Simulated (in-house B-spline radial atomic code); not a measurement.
# Es³⁵⁺: excited configurations

Aim: the energies of several excited configurations of Es³⁵⁺ above a reference configuration, each from its own self-consistent run.

Program: in-house B-spline radial atomic code version 1. Level of theory: Dirac-Hartree-Fock, average of configuration, Fermi nucleus, basis-set limit. These are calculated values, not measurements, unless marked.

## Step 1: Starting point

```
element       : einsteinium (Z = 99)
charge        : +35
electrons     : 64
configuration : [Kr] 4d10 4f14 5s2 5p2
Hamiltonian   : Dirac-Coulomb
nucleus       : Fermi, rms radius 5.850 fm
```

Outer shells as boxes (Hund's rule):

[Kr] 4d10 4f14 5s2 5p2
```
[Kr] core
4d [↑↓][↑↓][↑↓][↑↓][↑↓]
4f [↑↓][↑↓][↑↓][↑↓][↑↓][↑↓][↑↓]
5s [↑↓]
5p [↑ ][↑ ][  ]
```

The boxes draw the filling by Hund's rule, which heavy ions in jj coupling don't follow; these runs average over all states of the configuration.

Input settings:

```ini
Z = 99
electrons = 64.0
configuration = [Kr] 4d10 4f14 5s2 5p2
hamiltonian = dirac
method = hf
spin_polarised = False
nucleus = fermi
rms_radius = 5.850476623640732
mass_number = 252
atomic_mass = 252.082979173
speed_of_light = 137.035999084
```

The reference is known from an earlier run: -33374.207944 hartree in all. Up to eight levels, counted from the top:

```csv
orbital,occupation,energy (eV),<r> (bohr)
4p3/2,4,-2422.57,0.3140
4d3/2,4,-2116.17,0.3067
4d5/2,6,-2049.11,0.3169
4f5/2,6,-1649.53,0.2967
4f7/2,8,-1630.91,0.3015
5s1/2,2,-1409.22,0.5382
5p1/2,0.666667,-1327.28,0.5464
5p3/2,1.33333,-1209.48,0.5992
```

## Step 2: [Kr] 4d9 4f14 5s2 5p2 8s1

Settings: those of step 1 with these lines changed.

```diff
@@ -2,3 +2,3 @@
 electrons = 64.0
-configuration = [Kr] 4d10 4f14 5s2 5p2
+configuration = [Kr] 4d9 4f14 5s2 5p2 8s1
 hamiltonian = dirac
```

Main fields of the result record, rounded:

```text
status: converged
iterations: 9
energy [hartree]: {"total": -33313.0020665, "kinetic": 42699.2995546, "nuclear": -84904.4112582, "coulomb": 9374.78117858, "exact_exchange": -482.671541471}
breit [hartree]: {"gaunt": 54.53763, "retardation": -5.664597, "frequency_dependence": -1.428934}
qed [hartree]: {"self_energy": 46.99906, "uehling": -13.21767, "wichmann_kroll": 0.760232}
recoil [hartree]: 0.0400353
total_with_corrections [hartree]: -33230.9762994
orbitals [hartree, bohr; first row names the columns]:
  - ["name", "occ", "eps", "<r>"]
  - ["1s1/2", 2.0, -5169.9996, 0.012201]
  - ["2s1/2", 2.0, -1036.5673, 0.050278]
  - ["2p1/2", 2.0, -1002.8697, 0.040294]
  - ["2p3/2", 4.0, -798.5864, 0.051477]
  - ["3s1/2", 2.0, -302.54609, 0.13111]
  - ["3p1/2", 2.0, -287.17266, 0.12269]
  - ["3p3/2", 4.0, -238.558, 0.14248]
  - ["3d3/2", 4.0, -214.90837, 0.12259]
  - ["3d5/2", 6.0, -205.53864, 0.12833]
  - ["4s1/2", 2.0, -111.5967, 0.28071]
  - ["4p1/2", 2.0, -104.37198, 0.2779]
  - ["4p3/2", 4.0, -90.734277, 0.31289]
  - ["4d3/2", 3.6, -79.587116, 0.30504]
  - ["4d5/2", 5.4, -77.098457, 0.31505]
  - ["4f5/2", 6.0, -62.433239, 0.29437]
  - ["4f7/2", 8.0, -61.739393, 0.29901]
  - ["5s1/2", 2.0, -52.991361, 0.53371]
  - ["5p1/2", 0.66667, -49.958469, 0.54137]
  - ["5p3/2", 1.3333, -45.520383, 0.5932]
  - ["8s1/2", 1.0, -14.922218, 1.8177]
sum_r [bohr^k]: {"-1": 857.8896, "1": 16.1127, "2": 8.647028}
energy_minus_base [hartree]: 61.2058772
energy_minus_base_with_corrections [hartree]: 61.1488436
```

It took 1.1 s on 1 thread, shared host.

energy_minus_base is the energy less that of the reference run.

Radial density 4πr²n(r) and radial functions P(r) = rR(r):

```csv
r (bohr),4πr²n,4d5/2,5p3/2,8s1/2
0.00147,53.80,0.0001,0.0097,0.0988
0.00228,84.44,0.0005,0.0211,0.1197
0.00354,121.2,0.0017,0.0449,0.1347
0.00551,152.4,0.0059,0.0925,0.1317
0.00856,159.6,0.0192,0.1792,0.0926
0.0133,143.0,0.0596,0.3152,0.0016
0.0207,146.8,0.1707,0.4702,-0.1272
0.0321,188.2,0.4259,0.5053,-0.2008
0.0499,176.3,0.8684,0.1814,-0.0703
0.0775,162.3,1.2409,-0.4832,0.2214
0.120,184.8,0.7814,-0.6208,0.1767
0.187,121.0,-0.8821,0.4980,-0.3226
0.291,128.4,-2.0187,0.8246,-0.0229
0.452,44.21,-1.2101,-1.0236,0.4214
0.702,7.966,-0.2106,-1.4060,-0.5778
1.09,0.5441,-0.0065,-0.2722,0.6181
1.70,0.4484,0.0000,-0.0054,-0.6696
2.63,0.2191,0.0000,0.0000,-0.4680
4.09,3.622e-05,0.0000,0.0000,-0.0060
6.36,1.708e-11,0.0000,0.0000,0.0000
```

On the record's full grid the radial density has clear maxima near r = 0.0069, 0.040, 0.097, 0.23, 2.1 bohr.

## Step 3: Run with [Kr] 4d10 4f14 5s2 5p1 9d1

Settings: those of step 2 with these lines changed.

```diff
@@ -2,3 +2,3 @@
 electrons = 64.0
-configuration = [Kr] 4d9 4f14 5s2 5p2 8s1
+configuration = [Kr] 4d10 4f14 5s2 5p1 9d1
 hamiltonian = dirac
```

Main fields:

```text
status: converged
iterations: 9
energy [hartree]: {"total": -33338.1160619, "kinetic": 42715.6590027, "nuclear": -84988.8862238, "coulomb": 9422.70058147, "exact_exchange": -487.589422364}
breit [hartree]: {"gaunt": 54.55295, "retardation": -5.66672, "frequency_dependence": -1.425644}
qed [hartree]: {"self_energy": 46.97439, "uehling": -13.21181, "wichmann_kroll": 0.759885}
recoil [hartree]: 0.04000739
total_with_corrections [hartree]: -33256.0929911
orbitals [hartree, bohr; first row names the columns]:
  - ["name", "occ", "eps", "<r>"]
  - ["1s1/2", 2.0, -5169.0405, 0.012201]
  - ["2s1/2", 2.0, -1035.5218, 0.05028]
  - ["2p1/2", 2.0, -1001.8284, 0.040296]
  - ["2p3/2", 4.0, -797.54623, 0.051481]
  - ["3s1/2", 2.0, -301.65372, 0.13115]
  - ["3p1/2", 2.0, -286.26489, 0.12273]
  - ["3p3/2", 4.0, -237.6858, 0.14256]
  - ["3d3/2", 4.0, -214.01805, 0.12252]
  - ["3d5/2", 6.0, -204.65841, 0.12825]
  - ["4s1/2", 2.0, -111.03417, 0.28131]
  - ["4p1/2", 2.0, -103.83622, 0.27857]
  - ["4p3/2", 4.0, -90.273925, 0.31373]
  - ["4d3/2", 4.0, -79.032532, 0.30623]
  - ["4d5/2", 6.0, -76.561654, 0.31639]
  - ["4f5/2", 6.0, -61.893801, 0.29603]
  - ["4f7/2", 8.0, -61.207238, 0.30077]
  - ["5s1/2", 2.0, -52.710931, 0.53589]
  - ["5p1/2", 0.33333, -49.791955, 0.54382]
  - ["5p3/2", 0.66667, -45.416749, 0.59596]
  - ["9d3/2", 0.4, -9.8366238, 2.6714]
  - ["9d5/2", 0.6, -9.7445428, 2.6973]
sum_r [bohr^k]: {"-1": 858.7428, "1": 16.76666, "2": 12.81728}
energy_minus_base [hartree]: 36.0918818
energy_minus_base_with_corrections [hartree]: 36.0321519
```

It took 1.9 s on 1 thread, shared host.

## Step 4: [Kr] 4d9 4f14 5s2 5p2 5f1

Settings: those of step 3 with these lines changed.

```diff
@@ -2,3 +2,3 @@
 electrons = 64.0
-configuration = [Kr] 4d10 4f14 5s2 5p1 9d1
+configuration = [Kr] 4d9 4f14 5s2 5p2 5f1
 hamiltonian = dirac
```

Main fields:

```text
status: converged
iterations: 9
energy [hartree]: {"total": -33331.2149368, "kinetic": 42714.246601, "nuclear": -84998.4008171, "coulomb": 9436.10573576, "exact_exchange": -483.1664565}
breit [hartree]: {"gaunt": 54.53472, "retardation": -5.664971, "frequency_dependence": -1.428832}
qed [hartree]: {"self_energy": 46.98675, "uehling": -13.21427, "wichmann_kroll": 0.7600488}
recoil [hartree]: 0.04003447
total_with_corrections [hartree]: -33249.201465
orbitals [hartree, bohr; first row names the columns]:
  - ["name", "occ", "eps", "<r>"]
  - ["1s1/2", 2.0, -5169.008, 0.012201]
  - ["2s1/2", 2.0, -1035.5366, 0.050278]
  - ["2p1/2", 2.0, -1001.8496, 0.040293]
  - ["2p3/2", 4.0, -797.55757, 0.051476]
  - ["3s1/2", 2.0, -301.50602, 0.13112]
  - ["3p1/2", 2.0, -286.13568, 0.12269]
  - ["3p3/2", 4.0, -237.52852, 0.1425]
  - ["3d3/2", 4.0, -213.8751, 0.1226]
  - ["3d5/2", 6.0, -204.50643, 0.12834]
  - ["4s1/2", 2.0, -110.64038, 0.28087]
  - ["4p1/2", 2.0, -103.41869, 0.27807]
  - ["4p3/2", 4.0, -89.802472, 0.31314]
  - ["4d3/2", 3.6, -78.653, 0.30537]
  - ["4d5/2", 5.4, -76.170144, 0.31543]
  - ["4f5/2", 6.0, -61.495522, 0.29486]
  - ["4f7/2", 8.0, -60.804418, 0.29953]
  - ["5s1/2", 2.0, -52.215203, 0.53545]
  - ["5p1/2", 0.66667, -49.19774, 0.54331]
  - ["5p3/2", 1.3333, -44.803237, 0.59571]
  - ["5f5/2", 0.42857, -33.26407, 0.65219]
  - ["5f7/2", 0.57143, -33.060711, 0.65732]
sum_r [bohr^k]: {"-1": 858.8389, "1": 14.9705, "2": 5.479173}
energy_minus_base [hartree]: 42.9930069
energy_minus_base_with_corrections [hartree]: 42.923678
```

Wall time 1 s (1 thread, shared host).

## Step 5: [Kr] 4d10 4f14 5s2 5p1 6d1

Settings: those of step 4 with these lines changed.

```diff
@@ -2,3 +2,3 @@
 electrons = 64.0
-configuration = [Kr] 4d9 4f14 5s2 5p2 5f1
+configuration = [Kr] 4d10 4f14 5s2 5p1 6d1
 hamiltonian = dirac
```

Main fields:

```text
status: converged
iterations: 9
energy [hartree]: {"total": -33353.1400587, "kinetic": 42730.8133215, "nuclear": -85061.2586983, "coulomb": 9465.10403212, "exact_exchange": -487.798714072}
breit [hartree]: {"gaunt": 54.56408, "retardation": -5.668752, "frequency_dependence": -1.425608}
qed [hartree]: {"self_energy": 46.97364, "uehling": -13.21153, "wichmann_kroll": 0.7598695}
recoil [hartree]: 0.0400223
total_with_corrections [hartree]: -33271.1083406
orbitals [hartree, bohr; first row names the columns]:
  - ["name", "occ", "eps", "<r>"]
  - ["1s1/2", 2.0, -5168.3054, 0.012201]
  - ["2s1/2", 2.0, -1034.794, 0.050281]
  - ["2p1/2", 2.0, -1001.098, 0.040296]
  - ["2p3/2", 4.0, -796.81967, 0.051482]
  - ["3s1/2", 2.0, -300.95937, 0.13116]
  - ["3p1/2", 2.0, -285.56764, 0.12274]
  - ["3p3/2", 4.0, -236.99535, 0.14257]
  - ["3d3/2", 4.0, -213.32115, 0.12253]
  - ["3d5/2", 6.0, -203.9636, 0.12826]
  - ["4s1/2", 2.0, -110.38177, 0.28137]
  - ["4p1/2", 2.0, -103.18375, 0.27864]
  - ["4p3/2", 4.0, -89.629816, 0.31384]
  - ["4d3/2", 4.0, -78.388628, 0.30636]
  - ["4d5/2", 6.0, -75.920293, 0.31653]
  - ["4f5/2", 6.0, -61.245179, 0.29625]
  - ["4f7/2", 8.0, -60.559754, 0.30099]
  - ["5s1/2", 2.0, -52.133397, 0.53642]
  - ["5p1/2", 0.33333, -49.21759, 0.54441]
  - ["5p3/2", 0.66667, -44.85579, 0.5968]
  - ["6d3/2", 0.4, -25.034609, 1.0116]
  - ["6d5/2", 0.6, -24.655974, 1.0281]
sum_r [bohr^k]: {"-1": 859.4738, "1": 15.10832, "2": 5.926952}
energy_minus_base [hartree]: 21.067885
energy_minus_base_with_corrections [hartree]: 21.0168024
```

It took 0.96 s on 1 thread, shared host.

## Step 6: Configuration [Kr] 4d10 4f14 5s2 5p1 8s1

Settings: those of step 5 with these lines changed.

```diff
@@ -2,3 +2,3 @@
 electrons = 64.0
-configuration = [Kr] 4d10 4f14 5s2 5p1 6d1
+configuration = [Kr] 4d10 4f14 5s2 5p1 8s1
 hamiltonian = dirac
```

Main fields:

```text
status: converged
iterations: 9
energy [hartree]: {"total": -33343.2212179, "kinetic": 42723.1397626, "nuclear": -85013.8435813, "coulomb": 9435.12793852, "exact_exchange": -487.645337621}
breit [hartree]: {"gaunt": 54.55878, "retardation": -5.667323, "frequency_dependence": -1.425454}
qed [hartree]: {"self_energy": 46.98388, "uehling": -13.2146, "wichmann_kroll": 0.7600345}
recoil [hartree]: 0.04002123
total_with_corrections [hartree]: -33261.1858824
orbitals [hartree, bohr; first row names the columns]:
  - ["name", "occ", "eps", "<r>"]
  - ["1s1/2", 2.0, -5168.8214, 0.012201]
  - ["2s1/2", 2.0, -1035.3201, 0.05028]
  - ["2p1/2", 2.0, -1001.6215, 0.040296]
  - ["2p3/2", 4.0, -797.34203, 0.051481]
  - ["3s1/2", 2.0, -301.45792, 0.13115]
  - ["3p1/2", 2.0, -286.06563, 0.12273]
  - ["3p3/2", 4.0, -237.4872, 0.14256]
  - ["3d3/2", 4.0, -213.81822, 0.12252]
  - ["3d5/2", 6.0, -204.45877, 0.12825]
  - ["4s1/2", 2.0, -110.84422, 0.28131]
  - ["4p1/2", 2.0, -103.64251, 0.27858]
  - ["4p3/2", 4.0, -90.081783, 0.31374]
  - ["4d3/2", 4.0, -78.838803, 0.30626]
  - ["4d5/2", 6.0, -76.368365, 0.31642]
  - ["4f5/2", 6.0, -61.699851, 0.29606]
  - ["4f7/2", 8.0, -61.013459, 0.3008]
  - ["5s1/2", 2.0, -52.533741, 0.53591]
  - ["5p1/2", 0.33333, -49.610855, 0.54394]
  - ["5p3/2", 0.66667, -45.238747, 0.59612]
  - ["8s1/2", 1.0, -14.886681, 1.8217]
sum_r [bohr^k]: {"-1": 858.9949, "1": 15.9025, "2": 8.443199}
energy_minus_base [hartree]: 30.9867258
energy_minus_base_with_corrections [hartree]: 30.9392606
```

Run time: 0.97 s. Hardware: 1 thread, shared host.

## Step 7: Energies above the reference

| net move | configuration | energy above the reference (eV) | with Breit, QED, recoil (eV) | largest <r> (bohr) |
| --- | --- | --- | --- | --- |
| 5p → 6d | [Kr] 4d10 4f14 5s2 5p1 6d1 | 573.29 | 571.90 | 1.03 |
| 5p → 8s | [Kr] 4d10 4f14 5s2 5p1 8s1 | 843.19 | 841.90 | 1.82 |
| 5p → 9d | [Kr] 4d10 4f14 5s2 5p1 9d1 | 982.11 | 980.48 | 2.70 |
| 4d → 5f | [Kr] 4d9 4f14 5s2 5p2 5f1 | 1169.90 | 1168.01 | 0.657 |
| 4d → 8s | [Kr] 4d9 4f14 5s2 5p2 8s1 | 1665.50 | 1663.94 | 1.82 |

Quantum defects of the promoted electron, δ = n − ζ/√(−2ε) with ζ = 36 and ε its orbital energy in hartree:

| promotion | δ |
| --- | --- |
| 5p → 6d | 0.889 |
| 5p → 8s | 1.402 |
| 5p → 9d | 0.861 |
| 4d → 8s | 1.410 |

The lowest of them is 5p → 6d at 573.29 eV and the highest 4d → 8s at 1665.50 eV. 1 of them lies more than 2 % above the ionisation threshold that Koopmans' theorem gives (1209.48 eV), where such states can decay by emitting an electron. These are averages over configurations, without correlation, not spectroscopic levels.
